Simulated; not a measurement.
# IF5: gradients and densities at the nuclei, part 3 of 3

What field gradients would nuclear probes meet in IF5? The gradients are computed first, then checked by further runs. The cell is a computed entry of the Materials Project. Planned: a single point, then r2SCAN, then a check of algorithm with beta with symmetry.

DFT, PBE, plane-wave PAW, default files, scalar-relativistic, as far as a step names no other. The steps go on from the part before.

## Step 4: Trying other settings (scf.mixing.algorithm = msr1, scf.mixing.beta = 0.05, crystal.symmetry = detect: false)

Input file input.yaml:

```yaml
crystal:
  lattice:
    - [7.4603408239, -3.400458735, 0.0]
    - [7.4603408239, 3.400458735, 0.0]
    - [-0.9530415241, 0.0, 17.9658916823]
  atoms:
    - { symbol: I, position: [0.8984448, 0.53100293, 0.34553854] }
    - { symbol: I, position: [0.46899707, 0.1015552, 0.15446146] }
    - { symbol: I, position: [0.1015552, 0.46899707, 0.65446146] }
    - { symbol: I, position: [0.53100293, 0.8984448, 0.84553854] }
    - { symbol: I, position: [0.79451119, 0.41650243, 0.05306867] }
    - { symbol: I, position: [0.58349757, 0.20548881, 0.44693133] }
    - { symbol: I, position: [0.20548881, 0.58349757, 0.94693133] }
    - { symbol: I, position: [0.41650243, 0.79451119, 0.55306867] }
    - { symbol: I, position: [0.25707098, 0.74292902, 0.25] }
    - { symbol: I, position: [0.74292902, 0.25707098, 0.75] }
    - { symbol: F, position: [0.69639789, 0.64866871, 0.42342345] }
    - { symbol: F, position: [0.35133129, 0.30360211, 0.07657655] }
    - { symbol: F, position: [0.30360211, 0.35133129, 0.57657655] }
    - { symbol: F, position: [0.64866871, 0.69639789, 0.92342345] }
    - { symbol: F, position: [0.11148121, 0.45977282, 0.41860809] }
    - { symbol: F, position: [0.54022718, 0.88851879, 0.08139191] }
    - { symbol: F, position: [0.88851879, 0.54022718, 0.58139191] }
    - { symbol: F, position: [0.45977282, 0.11148121, 0.91860809] }
    - { symbol: F, position: [0.12372802, 0.33137152, 0.27828634] }
    - { symbol: F, position: [0.66862848, 0.87627198, 0.22171366] }
    - { symbol: F, position: [0.01210794, 0.98789206, 0.75] }
    - { symbol: F, position: [0.98789206, 0.01210794, 0.25] }
    - { symbol: F, position: [0.8935723, 0.31915076, 0.69757026] }
    - { symbol: F, position: [0.68084924, 0.1064277, 0.80242974] }
    - { symbol: F, position: [0.1064277, 0.68084924, 0.30242974] }
    - { symbol: F, position: [0.31915076, 0.8935723, 0.19757026] }
    - { symbol: F, position: [0.85382475, 0.28377419, 0.83985399] }
    - { symbol: F, position: [0.71622581, 0.14617525, 0.66014601] }
    - { symbol: F, position: [0.14617525, 0.71622581, 0.16014601] }
    - { symbol: F, position: [0.28377419, 0.85382475, 0.33985399] }
    - { symbol: F, position: [0.14141819, 0.97752748, 0.58843768] }
    - { symbol: F, position: [0.02247252, 0.85858181, 0.91156232] }
    - { symbol: F, position: [0.85858181, 0.02247252, 0.41156232] }
    - { symbol: F, position: [0.97752748, 0.14141819, 0.08843768] }
    - { symbol: F, position: [0.29485125, 0.70170758, 0.4911369] }
    - { symbol: F, position: [0.29829242, 0.70514875, 0.0088631] }
    - { symbol: F, position: [0.70514875, 0.29829242, 0.5088631] }
    - { symbol: F, position: [0.70170758, 0.29485125, 0.9911369] }
    - { symbol: F, position: [0.29407311, 0.0300424, 0.49001269] }
    - { symbol: F, position: [0.9699576, 0.70592689, 0.00998731] }
    - { symbol: F, position: [0.70592689, 0.9699576, 0.50998731] }
    - { symbol: F, position: [0.0300424, 0.29407311, 0.99001269] }
    - { symbol: F, position: [0.44753771, 0.94691939, 0.62744152] }
    - { symbol: F, position: [0.05308061, 0.55246229, 0.87255848] }
    - { symbol: F, position: [0.55246229, 0.05308061, 0.37255848] }
    - { symbol: F, position: [0.94691939, 0.44753771, 0.12744152] }
    - { symbol: F, position: [0.45611066, 0.61920232, 0.63033668] }
    - { symbol: F, position: [0.38079768, 0.54388934, 0.86966332] }
    - { symbol: F, position: [0.54388934, 0.38079768, 0.36966332] }
    - { symbol: F, position: [0.61920232, 0.45611066, 0.13033668] }
    - { symbol: F, position: [0.28315544, 0.97151275, 0.87794937] }
    - { symbol: F, position: [0.02848725, 0.71684456, 0.62205063] }
    - { symbol: F, position: [0.71684456, 0.02848725, 0.12205063] }
    - { symbol: F, position: [0.97151275, 0.28315544, 0.37794937] }
    - { symbol: F, position: [0.52528439, 0.71055811, 0.78139589] }
    - { symbol: F, position: [0.28944189, 0.47471561, 0.71860411] }
    - { symbol: F, position: [0.47471561, 0.28944189, 0.21860411] }
    - { symbol: F, position: [0.71055811, 0.52528439, 0.28139589] }
    - { symbol: F, position: [0.33137152, 0.12372802, 0.77828634] }
    - { symbol: F, position: [0.87627198, 0.66862848, 0.72171366] }
  symmetry: { detect: false }
kpoints:
  mp_grid: { grid: [4, 4, 2] }
scf:
  occupations: { method: fermi_dirac, width: 0.02 }
  mixing: { algorithm: msr1, beta: 0.05 }
hamiltonian:
  xc: pbe
  pseudopotentials: { kind: paw }
output:
  forces: true
  stress: true
  populations: true
  efg: { quadrupole_moments_barn: { I: -0.68822 }, contact_densities: true }
  write_density: true
  write_potential: true
  elf: true
  volumetric_format: npy
```

Launch:

```sh
> dft run input.yaml --threads 4 --pin off --max-ram 8192MiB --backend cpu --events-out ev --progress --plain --runs-dir out
```

What it wrote:

```text
Warning: RAYON_NUM_THREADS=4 ignored (pool sized by the plan → 4); use --threads N
I: output.efg is read without spin–orbit coupling, which moves field gradients at and beside such atoms by some per cent and up to a factor of two; PAW files take it under magnetization.noncollinear and magnetization.spin_orbit
[... 9 set-up lines as earlier in the session ...]
Crystal: 60 atoms, lattice volume = 911.538 Å³
Basis set: ecut = 420 eV, 17823 PW (Γ), exchange–correlation on 120×120×250 points (8 copies of the dense FFT grid, shifted against one another)
Bands: 320, of which v1, the nominal top of the filled ones, is band 260 counted from 1 (259 counted from 0)
Symmetry: 1 space group operations
k-points: 20 of 32 (time reversal used)
[... 8 set-up lines as earlier in the session ...]
SCF iter   1: F=—  HF=-115502.529357 eV  |F-HF|=—  |Δ(HF+E_count)|=         —  Δρ=1.03e-2  dr2=1.03e0  ethr=1.77e-3  ⟨swp⟩=6.0  Hψ=28773  notcnv=0  defer=547
preconditioner: auto → Resta (q_TF=auto, 2.485 Å⁻¹)  ε∞=3.2  [insulator: Δε(μ)=5.213 eV  Ē_g=17.007 eV  σ=0.020 eV  W_gap=1.00  n_scr=230 (ndim 8)  ℏωp=25.2 eV  f_vac=0.233  D(μ)=0.00/eV (n_scr^D=0)  ε∞_Penn≈3.2]
SCF iter   2: F=—  HF=-115502.475624 eV  |F-HF|=—  |Δ(HF+E_count)|=   5.37e-2  Δρ=9.17e-3  dr2=8.42e-1  ethr=1.99e-4  ⟨swp⟩=1.0  Hψ=7360  notcnv=0  defer=737
SCF iter   3: F=—  HF=-115502.264716 eV  |F-HF|=—  |Δ(HF+E_count)|=   2.11e-1  Δρ=3.48e-3  dr2=9.31e-2  ethr=1.62e-4  ⟨swp⟩=5.5  Hψ=9789  notcnv=0  defer=743
SCF iter   4: F=—  HF=-115502.239304 eV  |F-HF|=—  |Δ(HF+E_count)|=   2.54e-2  Δρ=1.67e-3  dr2=2.00e-2  ethr=1.79e-5  ⟨swp⟩=4.0  Hψ=12650  notcnv=0  defer=1061
SCF iter   5: F=—  HF=-115502.233841 eV  |F-HF|=—  |Δ(HF+E_count)|=   5.46e-3  Δρ=4.77e-4  dr2=1.69e-3  ethr=3.84e-6  ⟨swp⟩=2.5  Hψ=9693  notcnv=0  defer=1061
SCF iter   6: F=—  HF=-115502.233828 eV  |F-HF|=—  |Δ(HF+E_count)|=   1.37e-5  Δρ=2.33e-4  dr2=3.52e-4  ethr=3.26e-7  ⟨swp⟩=2.0  Hψ=10459  notcnv=0  defer=1061
SCF iter   7: F=—  HF=-115502.233825 eV  |F-HF|=—  |Δ(HF+E_count)|=   2.82e-6  Δρ=6.24e-5  dr2=2.92e-5  ethr=6.76e-8  ⟨swp⟩=2.1  Hψ=9051  notcnv=0  defer=1061
SCF iter   8: F=—  HF=-115502.232381 eV  |F-HF|=—  |Δ(HF+E_count)|=   1.44e-3  Δρ=4.44e-5  dr2=1.16e-5  ethr=5.61e-9  ⟨swp⟩=2.0  Hψ=9869  notcnv=0  defer=1061
SCF iter   9: F=—  HF=-115502.232379 eV  |F-HF|=—  |Δ(HF+E_count)|=   1.21e-6  Δρ=1.14e-5  dr2=7.81e-7  ethr=2.23e-9  ⟨swp⟩=2.1  Hψ=9425  notcnv=0  defer=1061
SCF iter  10: F=-115502.232380 eV  HF=-115502.232380 eV  |F-HF|=3.06e-10  |Δ(HF+E_count)|=   4.62e-7  Δρ=3.26e-6  dr2=7.54e-8  ethr=1.92e-11  ⟨swp⟩=20.8  Hψ=61586  notcnv=0
SCF 1 converged in 10 iterations: F = -115502.232380 eV  dr2 = 7.54e-8
SCF converged after 10 iterations
Free energy (F): -115502.232380 eV
Harris-Foulkes:  -115502.232380 eV  (|F-HF|=3.06e-10)
Internal energy: -115502.232380 eV  (E = F + TS)
E sigma→0 (E₀):  -115502.232380 eV
Fermi energy:    4.021010 eV
--- Per-component energies (eV) ---
[... 14 lines left out ...]
--- Forces (eV/Å), atoms counted from 1 ---
  atom   1  I      0.61474175     0.50556975    -0.24422275
  atom   2  I     -0.61474152     0.50557149     0.24421786
  atom   3  I     -0.61474080    -0.50557064     0.24422246
  atom   4  I      0.61474154    -0.50556996    -0.24421661
  atom   5  I      0.31160992     0.73660040    -0.28038068
  atom   6  I     -0.31161116     0.73660330     0.28037440
[... 54 lines left out ...]
  max |Σ_I F_I| component: 1.50e-6 eV/Å
--- Stress (GPa, compression-positive) ---
        6.019405      -0.000000       0.184732
       -0.000000       5.520877      -0.000000
        0.184732      -0.000001       6.172603
  P = ⅓ Tr σ = 5.9043 GPa (59.043 kbar)
--- PAW observables at the nuclei: V_zz in 10²¹ V/m², potentials from the cell's mean, atoms counted from 1 ---
  atom   1  I  V_zz =   -46.802966   η = 0.0051   by run symmetry: not_imposed   C_q = +778.8522 MHz
            electrostatic potential = -8879.265326 V   contact ρ = 1604060.398086 e/Å³
  atom   2  I  V_zz =   -46.802980   η = 0.0051   by run symmetry: not_imposed   C_q = +778.8524 MHz
            electrostatic potential = -8879.265319 V   contact ρ = 1604060.398045 e/Å³
  atom   3  I  V_zz =   -46.802969   η = 0.0051   by run symmetry: not_imposed   C_q = +778.8522 MHz
            electrostatic potential = -8879.265330 V   contact ρ = 1604060.398060 e/Å³
  atom   4  I  V_zz =   -46.802993   η = 0.0051   by run symmetry: not_imposed   C_q = +778.8526 MHz
            electrostatic potential = -8879.265321 V   contact ρ = 1604060.398077 e/Å³
  atom   5  I  V_zz =   -44.752403   η = 0.0417   by run symmetry: not_imposed   C_q = +744.7286 MHz
            electrostatic potential = -8879.522599 V   contact ρ = 1604058.013045 e/Å³
  atom   6  I  V_zz =   -44.752424   η = 0.0417   by run symmetry: not_imposed   C_q = +744.7289 MHz
            electrostatic potential = -8879.522618 V   contact ρ = 1604058.013036 e/Å³
  atom   7  I  V_zz =   -44.752412   η = 0.0417   by run symmetry: not_imposed   C_q = +744.7287 MHz
            electrostatic potential = -8879.522609 V   contact ρ = 1604058.012974 e/Å³
  atom   8  I  V_zz =   -44.752420   η = 0.0417   by run symmetry: not_imposed   C_q = +744.7288 MHz
            electrostatic potential = -8879.522617 V   contact ρ = 1604058.013068 e/Å³
  atom   9  I  V_zz =   -44.938265   η = 0.2799   by run symmetry: not_imposed   C_q = +747.8215 MHz
            electrostatic potential = -8879.529784 V   contact ρ = 1604062.129547 e/Å³
  atom  10  I  V_zz =   -44.938271   η = 0.2799   by run symmetry: not_imposed   C_q = +747.8216 MHz
            electrostatic potential = -8879.529786 V   contact ρ = 1604062.129542 e/Å³
  atom  11  F  V_zz =   +17.235358   η = 0.1069   by run symmetry: not_imposed
            electrostatic potential = -734.818490 V   contact ρ = 3130.005434 e/Å³
  atom  12  F  V_zz =   +17.235369   η = 0.1069   by run symmetry: not_imposed
            electrostatic potential = -734.818455 V   contact ρ = 3130.005433 e/Å³
  atom  13  F  V_zz =   +17.235361   η = 0.1069   by run symmetry: not_imposed
            electrostatic potential = -734.818482 V   contact ρ = 3130.005434 e/Å³
  atom  14  F  V_zz =   +17.235369   η = 0.1069   by run symmetry: not_imposed
            electrostatic potential = -734.818455 V   contact ρ = 3130.005433 e/Å³
  atom  15  F  V_zz =   +16.927893   η = 0.1260   by run symmetry: not_imposed
            electrostatic potential = -734.750114 V   contact ρ = 3130.072883 e/Å³
  atom  16  F  V_zz =   +16.927900   η = 0.1260   by run symmetry: not_imposed
            electrostatic potential = -734.750086 V   contact ρ = 3130.072884 e/Å³
  atom  17  F  V_zz =   +16.927892   η = 0.1260   by run symmetry: not_imposed
            electrostatic potential = -734.750118 V   contact ρ = 3130.072883 e/Å³
  atom  18  F  V_zz =   +16.927902   η = 0.1260   by run symmetry: not_imposed
            electrostatic potential = -734.750078 V   contact ρ = 3130.072884 e/Å³
  atom  19  F  V_zz =   +17.680605   η = 0.0841   by run symmetry: not_imposed
            electrostatic potential = -734.779244 V   contact ρ = 3130.026461 e/Å³
  atom  20  F  V_zz =   +17.680596   η = 0.0841   by run symmetry: not_imposed
            electrostatic potential = -734.779262 V   contact ρ = 3130.026461 e/Å³
  atom  21  F  V_zz =   +23.704113   η = 0.0277   by run symmetry: not_imposed
            electrostatic potential = -734.562528 V   contact ρ = 3130.636632 e/Å³
  atom  22  F  V_zz =   +23.704111   η = 0.0277   by run symmetry: not_imposed
            electrostatic potential = -734.562531 V   contact ρ = 3130.636632 e/Å³
  atom  23  F  V_zz =   +17.381138   η = 0.0774   by run symmetry: not_imposed
            electrostatic potential = -734.869768 V   contact ρ = 3129.779562 e/Å³
  atom  24  F  V_zz =   +17.381155   η = 0.0774   by run symmetry: not_imposed
            electrostatic potential = -734.869727 V   contact ρ = 3129.779562 e/Å³
  atom  25  F  V_zz =   +17.381143   η = 0.0774   by run symmetry: not_imposed
            electrostatic potential = -734.869758 V   contact ρ = 3129.779562 e/Å³
  atom  26  F  V_zz =   +17.381148   η = 0.0774   by run symmetry: not_imposed
            electrostatic potential = -734.869743 V   contact ρ = 3129.779562 e/Å³
  atom  27  F  V_zz =   +16.860286   η = 0.1341   by run symmetry: not_imposed
            electrostatic potential = -735.194479 V   contact ρ = 3130.423144 e/Å³
  atom  28  F  V_zz =   +16.860275   η = 0.1341   by run symmetry: not_imposed
            electrostatic potential = -735.194515 V   contact ρ = 3130.423144 e/Å³
  atom  29  F  V_zz =   +16.860285   η = 0.1341   by run symmetry: not_imposed
            electrostatic potential = -735.194481 V   contact ρ = 3130.423145 e/Å³
  atom  30  F  V_zz =   +16.860276   η = 0.1341   by run symmetry: not_imposed
            electrostatic potential = -735.194505 V   contact ρ = 3130.423143 e/Å³
  atom  31  F  V_zz =   +23.516845   η = 0.0108   by run symmetry: not_imposed
            electrostatic potential = -734.527004 V   contact ρ = 3130.679790 e/Å³
  atom  32  F  V_zz =   +23.516840   η = 0.0108   by run symmetry: not_imposed
            electrostatic potential = -734.526999 V   contact ρ = 3130.679790 e/Å³
  atom  33  F  V_zz =   +23.516844   η = 0.0108   by run symmetry: not_imposed
            electrostatic potential = -734.527002 V   contact ρ = 3130.679790 e/Å³
  atom  34  F  V_zz =   +23.516840   η = 0.0108   by run symmetry: not_imposed
            electrostatic potential = -734.527005 V   contact ρ = 3130.679790 e/Å³
  atom  35  F  V_zz =   +16.966079   η = 0.0948   by run symmetry: not_imposed
            electrostatic potential = -735.019694 V   contact ρ = 3130.215565 e/Å³
  atom  36  F  V_zz =   +16.966087   η = 0.0948   by run symmetry: not_imposed
            electrostatic potential = -735.019657 V   contact ρ = 3130.215565 e/Å³
  atom  37  F  V_zz =   +16.966076   η = 0.0948   by run symmetry: not_imposed
            electrostatic potential = -735.019706 V   contact ρ = 3130.215565 e/Å³
  atom  38  F  V_zz =   +16.966084   η = 0.0948   by run symmetry: not_imposed
            electrostatic potential = -735.019675 V   contact ρ = 3130.215565 e/Å³
  atom  39  F  V_zz =   +17.024283   η = 0.0856   by run symmetry: not_imposed
            electrostatic potential = -735.070173 V   contact ρ = 3130.368767 e/Å³
  atom  40  F  V_zz =   +17.024288   η = 0.0856   by run symmetry: not_imposed
            electrostatic potential = -735.070136 V   contact ρ = 3130.368766 e/Å³
  atom  41  F  V_zz =   +17.024276   η = 0.0856   by run symmetry: not_imposed
            electrostatic potential = -735.070194 V   contact ρ = 3130.368766 e/Å³
  atom  42  F  V_zz =   +17.024289   η = 0.0856   by run symmetry: not_imposed
            electrostatic potential = -735.070136 V   contact ρ = 3130.368766 e/Å³
  atom  43  F  V_zz =   +16.755359   η = 0.0716   by run symmetry: not_imposed
            electrostatic potential = -735.018512 V   contact ρ = 3130.094689 e/Å³
  atom  44  F  V_zz =   +16.755360   η = 0.0716   by run symmetry: not_imposed
            electrostatic potential = -735.018492 V   contact ρ = 3130.094688 e/Å³
  atom  45  F  V_zz =   +16.755364   η = 0.0716   by run symmetry: not_imposed
            electrostatic potential = -735.018497 V   contact ρ = 3130.094689 e/Å³
  atom  46  F  V_zz =   +16.755350   η = 0.0716   by run symmetry: not_imposed
            electrostatic potential = -735.018529 V   contact ρ = 3130.094688 e/Å³
  atom  47  F  V_zz =   +16.884053   η = 0.0835   by run symmetry: not_imposed
            electrostatic potential = -735.070790 V   contact ρ = 3130.052899 e/Å³
  atom  48  F  V_zz =   +16.884059   η = 0.0835   by run symmetry: not_imposed
            electrostatic potential = -735.070763 V   contact ρ = 3130.052899 e/Å³
  atom  49  F  V_zz =   +16.884064   η = 0.0835   by run symmetry: not_imposed
            electrostatic potential = -735.070759 V   contact ρ = 3130.052900 e/Å³
  atom  50  F  V_zz =   +16.884050   η = 0.0835   by run symmetry: not_imposed
            electrostatic potential = -735.070790 V   contact ρ = 3130.052899 e/Å³
  atom  51  F  V_zz =   +24.012808   η = 0.0126   by run symmetry: not_imposed
            electrostatic potential = -734.369836 V   contact ρ = 3130.930227 e/Å³
  atom  52  F  V_zz =   +24.012801   η = 0.0126   by run symmetry: not_imposed
            electrostatic potential = -734.369859 V   contact ρ = 3130.930225 e/Å³
  atom  53  F  V_zz =   +24.012803   η = 0.0126   by run symmetry: not_imposed
            electrostatic potential = -734.369849 V   contact ρ = 3130.930226 e/Å³
  atom  54  F  V_zz =   +24.012800   η = 0.0126   by run symmetry: not_imposed
            electrostatic potential = -734.369859 V   contact ρ = 3130.930225 e/Å³
  atom  55  F  V_zz =   +16.881243   η = 0.1117   by run symmetry: not_imposed
            electrostatic potential = -734.766679 V   contact ρ = 3130.081561 e/Å³
  atom  56  F  V_zz =   +16.881259   η = 0.1117   by run symmetry: not_imposed
            electrostatic potential = -734.766644 V   contact ρ = 3130.081563 e/Å³
  atom  57  F  V_zz =   +16.881249   η = 0.1117   by run symmetry: not_imposed
            electrostatic potential = -734.766665 V   contact ρ = 3130.081562 e/Å³
  atom  58  F  V_zz =   +16.881255   η = 0.1117   by run symmetry: not_imposed
            electrostatic potential = -734.766654 V   contact ρ = 3130.081563 e/Å³
  atom  59  F  V_zz =   +17.680594   η = 0.0841   by run symmetry: not_imposed
            electrostatic potential = -734.779268 V   contact ρ = 3130.026462 e/Å³
  atom  60  F  V_zz =   +17.680604   η = 0.0841   by run symmetry: not_imposed
            electrostatic potential = -734.779242 V   contact ρ = 3130.026460 e/Å³
--- Band table (eV; the first three rows and the last of 20) ---
[... 4 lines left out ...]
--- Löwdin populations: 60 sites ---
  site symbol       q [e]
[... 60 lines left out ...]
  spilling = 0.007468 (of n_electrons = 520.000000)
```

Run time: 7.2 min. Hardware: 4 threads of Intel Xeon at 2.70GHz, shared host; peak memory 6.9 GiB.

The run ends with gap on the mesh 5.01 eV, largest force 0.859 eV/Å, pressure 5.9 GPa.

What changed since step 2 (V_zz in 10²¹ V/m²; 11 of 16 rows, with the four largest changes of size):

```tsv
site	atoms	V_zz, PBE	V_zz, new settings	η, PBE	η, new settings
I1	1, 2, 3, …	-46.8	-46.8	0.01	0.01
I5	5, 6, 7, …	-44.8	-44.8	0.04	0.04
I9	9, 10	-44.9	-44.9	0.28	0.28
F11	11, 12, 13, …	17.24	17.24	0.11	0.11
F15	15, 16, 17, …	16.93	16.93	0.13	0.13
F19	19, 20, 59, …	17.68	17.68	0.08	0.08
F21	21, 22	23.7	23.7	0.03	0.03
F23	23, 24, 25, …	17.38	17.38	0.08	0.08
F27	27, 28, 29, …	16.86	16.86	0.13	0.13
F51	51, 52, 53, …	24.0	24.0	0.01	0.01
F55	55, 56, 57, …	16.88	16.88	0.11	0.11
```

The sizes of the gradients above 0.15 moved by less than 0.1 % at any site. The free energy stayed within 0.1 meV/atom.

## Step 5: Simulated spectra, from step 2

¹²⁷I (I = 5/2, Q = -688.2 mb) in zero field: pure quadrupole lines, for atoms at rest. Strengths are squared matrix elements for a powder, against the strongest line of the same site.

```tsv
site	count	line (MHz)	strength
I1	4	117	1.00
I1	4	234	0.63
I5	4	112	1.00
I5	4	223	0.63
I9	2	121	1.00
I9	2	221	0.67
```

## Step 6: Outcome

The summary covers parts 1 to 3.

```
                                                                                                     quantity                                                                                                        value
                                                                                               state (step 2)                                          gap on the mesh 5.01 eV, largest force 0.859 eV/Å, pressure 5.9 GPa
                                                                             V_zz by site, step 2 (10²¹ V/m²)                                                             I1 -46.8, F51 24.0 (the largest of each element)
                                                                                  largest C_Q in size, step 2                                                                                          779 MHz, ¹²⁷I at I1
                                                                    step 3 (functional r2SCAN) against step 2  4 % in the median, 10 % at the site that moves most (small gradients counted from 0.15; I9, -44.9 to -49.5)
step 4 (scf.mixing.algorithm = msr1, scf.mixing.beta = 0.05, crystal.symmetry = detect: false) against step 2                                                                                  less than 0.1 % at any site
```

In words: The largest gradient sits at I1 (5 F at 1.82–1.91 Å). The atoms are not relaxed at this level (largest force 0.86 eV/Å). Going from PBE to r2SCAN moves the gradients by up to 10 % at the worst site (4 % in the median). The highest ¹²⁷I quadrupole line lies at 234 MHz, for nuclei at rest; thermal motion mostly lowers such lines a little. At this cell the PBE pressure is 6 GPa, so with PBE the cell would grow if it were relaxed. The gap, too, lacks spin–orbit coupling.

The gaps are Kohn-Sham values of a semilocal functional, not quasiparticle or optical gaps. Such gaps usually fall short of the measured ones; spin-orbit coupling, left out here, narrows gaps with I, so the two errors partly cancel.
